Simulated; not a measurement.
# WH+ (septet): the correlation ladder at distance W1–H2 = 6.877 Å, def2-TZVPP

Aim: climb from Hartree-Fock through coupled cluster and multireference methods for WH+ (septet) at one geometry and basis, and see what each rung misses.

Method: def2-TZVPP, core rule «outside noble gas», up to 4 orbitals frozen; program: unnamed code, Gaussian basis.

Plan: UHF; CCSD(T) on ROHF; CCSD(T) on UHF; CCSDT(Q) on ROHF; CCSDT(Q) on UHF; CASSCF and MRCISD+Q, 6 electrons in 7 orbitals; CASSCF and NEVPT2, 6 electrons in 7 orbitals.

14 further runs of the same task are left out: 14 that didn't finish. Runs told in other sessions of the task aren't counted.

## Step 1: The system

The geometry derives from a PBE0/def2-TZVP stationary point (not a proven minimum). One bond is set to the value named and the two fragments are kept rigid. No spin-orbit coupling is included. Elements past krypton take def2 core potentials.

2 atoms, charge 1, spin multiplicity 7.

Atoms are counted from 1 here; the program's logs count them from 0.

No contacts short enough for the rule that draws bonds.

In the tables R marks a restricted open-shell determinant and U an unrestricted one; 'valence' is the active space of 6 electrons in 7 orbitals; energies count from the table's Hartree-Fock row.

## Step 2: UHF

Contents of in.yaml:

```yaml
crystal:
  periodic: [false, false, false]
  atoms:
    - {symbol: W, position_ang: [0.000000, 0.000000, 0.000000]}
    - {symbol: H, position_ang: [0.000000, 0.000000, 6.877000]}
basis:
  gaussian: {orbitals: def2-TZVPP}
total_charge: 1
magnetization: {spin_polarized: true, initial_magnetization: 6}
hamiltonian: {xc: hf}
output: {orbitals: {seedname: orbitals}}
```

Command:

```
> dft run in.yaml --threads 1 --pin off --events-out ev --progress --plain --max-ram 4096MiB --backend cpu
```

What it wrote:

```text
Functional definition: HF
  name "HF"
  cite "Fock, Z. Phys. 61, 126 (1930) doi:10.1007/BF01340294"
  parent pbe
  exchange = exact_x
  correlation = 0
581 factors; their error is unknown
mean field evaluation 1: about -1803.7260 eV, gradient 2.1e1 eV
mean field evaluation 2: about -1809.9419 eV, gradient 2.1e1 eV
mean field evaluation 4: about -1812.3006 eV, gradient 1.2e0 eV
mean field evaluation 8: about -1812.3560 eV, gradient 1.3e-1 eV
mean field evaluation 16: about -1812.3549 eV, gradient 7.7e-1 eV
mean field evaluation 32: about -1812.3573 eV, gradient 9.3e-3 eV
mean field evaluation 64: about -1812.3571 eV, gradient 3.4e-3 eV
mean field evaluation 96: about -1812.3559 eV, gradient 1.3e-1 eV
mean field evaluation 128: about -1812.3564 eV, gradient 2.0e-2 eV
mean field evaluation 160: about -1812.3572 eV, gradient 1.7e-2 eV
mean field evaluation 192: about -1812.3561 eV, gradient 1.4e-2 eV
mean field evaluation 224: about -1806.9413 eV, gradient 1.8e0 eV
mean field evaluation 256: about -1812.3574 eV, gradient 4.3e-4 eV
mean field -1812.35736578 eV, -66.6029047326 hartree, gradient 9.9e-6 eV, S^2 12.005077; 9 other end points of the search recorded, 0 dependent functions left out
reference -1812.35736578 eV, -66.6029047326 hartree; 10, 4 occupied and 60, 66 virtual orbitals, 581 factors
Total energy: -1812.35736578 eV, -66.6029047326 hartree
```

Wall time 3.9 s (1 thread of AMD EPYC 7R13, shared host).

From the report: ⟨S²⟩ of the determinant 12.005 (pure septet: 12.00).

## Step 3: CCSD(T) on ROHF

Contents of in.yaml:

```yaml
crystal:
  periodic: [false, false, false]
  atoms:
    - {symbol: W, position_ang: [0.000000, 0.000000, 0.000000]}
    - {symbol: H, position_ang: [0.000000, 0.000000, 6.877000]}
basis:
  gaussian: {orbitals: def2-TZVPP}
total_charge: 1
magnetization: {spin_polarized: false, initial_magnetization: 6}
correlation: {method: ccsd_t, electrons: outside_noble_gas}
output: {forces: true}
```

The command is unchanged.

What it wrote (excerpt; [...] marks lines left out):

```text
Functional definition: HF
  name "HF"
  cite "Fock, Z. Phys. 61, 126 (1930) doi:10.1007/BF01340294"
  parent pbe
[...]
432 factors; integrals over basis functions are off by at most 2.1e-4 eV
[...]
mean field -1812.20751585 eV, -66.5973978493 hartree, gradient 2.2e-10 eV, S^2 12.000000; 19 other end points of the search recorded, 0 dependent functions left out
[...]
determinant -1812.20751585 eV, -66.5973978493 hartree, with singles and doubles -1813.72490641 eV, -66.6531609238 hartree
determinant -1812.20745922 eV, -66.5973957678 hartree, with singles and doubles -1813.72485602 eV, -66.6531590718 hartree
determinant -1812.20560277 eV, -66.5973275447 hartree, with singles and doubles -1813.72416984 eV, -66.6531338554 hartree
determinant -1812.20553394 eV, -66.5973250154 hartree, with singles and doubles -1813.72410091 eV, -66.6531313221 hartree
[...]
determinant -1811.75851784 eV, -66.5808974764 hartree, with singles and doubles -1813.39143646 eV, -66.6409061289 hartree
4 core orbitals not correlated: weight in the atoms' cores, before any rotation towards them, 1.000 or more for the frozen orbitals, at most 0.000 for the correlated occupied ones
reference -1812.20751585 eV, -66.5973978493 hartree; 6, 0 occupied and 60, 66 virtual orbitals, 432 factors
second order -1.31388572 eV of doubles, -0.00000239 eV of singles
cycle   1  -1.50975214 eV  change    5.0e-7 eV  update   5.9e-6
[...]
cycle   7  -1.50975191 eV  change   5.2e-11 eV  update  2.8e-10
perturbative correction -0.02585653 eV, -0.0009502101 hartree
[...]
Total energy: -1813.74312430 eV, -66.6538304188 hartree
Atom 0 at     0.000000     0.000000     0.000000 Å, force     0.000000    -0.000000     0.000754 eV/Å
Atom 1 at     0.000000     0.000000     6.877000 Å, force     0.000000     0.000000    -0.000754 eV/Å
Dipole moment:    -0.000000    -0.000000    -0.085460 e Å
```

Wall time 21 s (1 thread of AMD EPYC 7R13, shared host); peak memory 0.45 GiB.

From the report: correlation -1.5356 eV; T1 0.004; largest double amplitude 0.02.

## Step 4: CCSD(T) on UHF

Changes to in.yaml since step 3:

```diff
@@ -8,3 +8,3 @@
 total_charge: 1
-magnetization: {spin_polarized: false, initial_magnetization: 6}
+magnetization: {spin_polarized: true, initial_magnetization: 6}
 correlation: {method: ccsd_t, electrons: outside_noble_gas}
```

Same command.

What it wrote (excerpt; [...] marks lines left out):

```text
Functional definition: HF
  name "HF"
  cite "Fock, Z. Phys. 61, 126 (1930) doi:10.1007/BF01340294"
  parent pbe
[...]
432 factors; integrals over basis functions are off by at most 2.1e-4 eV
[...]
mean field -1812.35738807 eV, -66.6029055518 hartree, gradient 2.0e-10 eV, S^2 12.005077; 19 other end points of the search recorded, 0 dependent functions left out
determinant -1812.35738807 eV, -66.6029055518 hartree, with singles and doubles -1813.86467888 eV, -66.6582974673 hartree
determinant -1812.35731821 eV, -66.6029029843 hartree, with singles and doubles -1813.86462400 eV, -66.6582954503 hartree
determinant -1812.35616123 eV, -66.6028604660 hartree, with singles and doubles -1813.86205685 eV, -66.6582011092 hartree
determinant -1812.35610441 eV, -66.6028583778 hartree, with singles and doubles -1813.86199437 eV, -66.6581988132 hartree
[...]
determinant -1811.87026672 eV, -66.5850041721 hartree, with singles and doubles -1813.49312942 eV, -66.6446432765 hartree
4 core orbitals not correlated: weight in the atoms' cores, before any rotation towards them, 0.999 or more for the frozen orbitals, at most 0.000 for the correlated occupied ones
reference -1812.35738807 eV, -66.6029055518 hartree; 6, 0 occupied and 60, 66 virtual orbitals, 432 factors
second order -1.30457810 eV of doubles, -0.00000000 eV of singles
cycle   1  -1.49953310 eV  change    2.1e-7 eV  update   1.5e-6
[...]
cycle   4  -1.49953331 eV  change  -6.7e-11 eV  update  6.5e-10
perturbative correction -0.02546215 eV, -0.0009357167 hartree
[...]
Total energy: -1813.88238354 eV, -66.6589481013 hartree
Atom 0 at     0.000000     0.000000     0.000000 Å, force     0.000000     0.000000     0.000778 eV/Å
Atom 1 at     0.000000     0.000000     6.877000 Å, force    -0.000000    -0.000000    -0.000778 eV/Å
Dipole moment:     0.000000     0.000000    -0.085369 e Å
```

Run time: 19 s. Hardware: 1 thread of AMD EPYC 7R13, shared host; peak memory 0.45 GiB.

From the report: ⟨S²⟩ of the determinant 12.005 (pure septet: 12.00); correlation -1.5250 eV; T1 0.009; largest double amplitude 0.03.

## Step 5: CCSDT(Q) on ROHF

Contents of in.yaml:

```yaml
crystal:
  periodic: [false, false, false]
  atoms:
    - {symbol: W, position_ang: [0.000000, 0.000000, 0.000000]}
    - {symbol: H, position_ang: [0.000000, 0.000000, 6.877000]}
basis:
  gaussian: {orbitals: def2-TZVPP}
total_charge: 1
magnetization: {spin_polarized: false, initial_magnetization: 6}
correlation: {method: ccsdt_q, electrons: outside_noble_gas}
```

Command:

```
> dft run in.yaml --threads 2 --pin off --events-out ev --progress --plain --max-ram 24576MiB --backend cuda --devices 0, --max-vram 18GiB
```

What it wrote (excerpt; [...] marks lines left out):

```text
Functional definition: HF
  name "HF"
  cite "Fock, Z. Phys. 61, 126 (1930) doi:10.1007/BF01340294"
  parent pbe
[...]
680 factors; integrals over basis functions are off by at most 2.6e-7 eV
[...]
mean field -1812.20752358 eV, -66.5973981330 hartree, gradient 1.2e-10 eV, S^2 12.000000; 20 other end points of the search recorded, 0 dependent functions left out
[...]
determinant -1812.20752358 eV, -66.5973981330 hartree, with singles and doubles -1813.72491221 eV, -66.6531611367 hartree
determinant -1812.20746692 eV, -66.5973960510 hartree, with singles and doubles -1813.72486188 eV, -66.6531592872 hartree
determinant -1812.20561048 eV, -66.5973278280 hartree, with singles and doubles -1813.72417528 eV, -66.6531340550 hartree
determinant -1812.20554166 eV, -66.5973252988 hartree, with singles and doubles -1813.72410665 eV, -66.6531315332 hartree
[...]
determinant -1812.20746692 eV, -66.5973960510 hartree, with singles and doubles -1813.71722266 eV, -66.6528785512 hartree
determinant -1812.20561048 eV, -66.5973278280 hartree, with singles and doubles -1813.71629407 eV, -66.6528444260 hartree
determinant -1812.20554166 eV, -66.5973252988 hartree, with singles and doubles -1813.71622663 eV, -66.6528419475 hartree
determinant -1811.75851679 eV, -66.5808974380 hartree, with singles and doubles -1813.39143369 eV, -66.6409060274 hartree
[...]
4 core orbitals not correlated: weight in the atoms' cores, before any rotation towards them, 1.000 or more for the frozen orbitals, at most 0.000 for the correlated occupied ones
reference -1812.20752358 eV, -66.5973981330 hartree; 6, 0 occupied and 60, 66 virtual orbitals, 680 factors
second order -1.31388313 eV of doubles, -0.00000239 eV of singles
cycle   1  -1.47564419 eV  change   -1.6e-1 eV  update   2.7e-2
[...]
cycle  18  -1.54002727 eV  change    2.3e-7 eV  update   7.3e-7
perturbative correction -0.00026687 eV, -0.0000098072 hartree
Total energy: -1813.74781771 eV, -66.6540028984 hartree
```

Run time: 12 s. Hardware: 1 × H100 (card shared with other runs) with 2 threads of AMD EPYC 7R13, shared host; peak host memory 0.81 GiB.

From the report: correlation -1.5403 eV; T1 0.004; largest double amplitude 0.02.

(Part 1 of 2 ends here.)
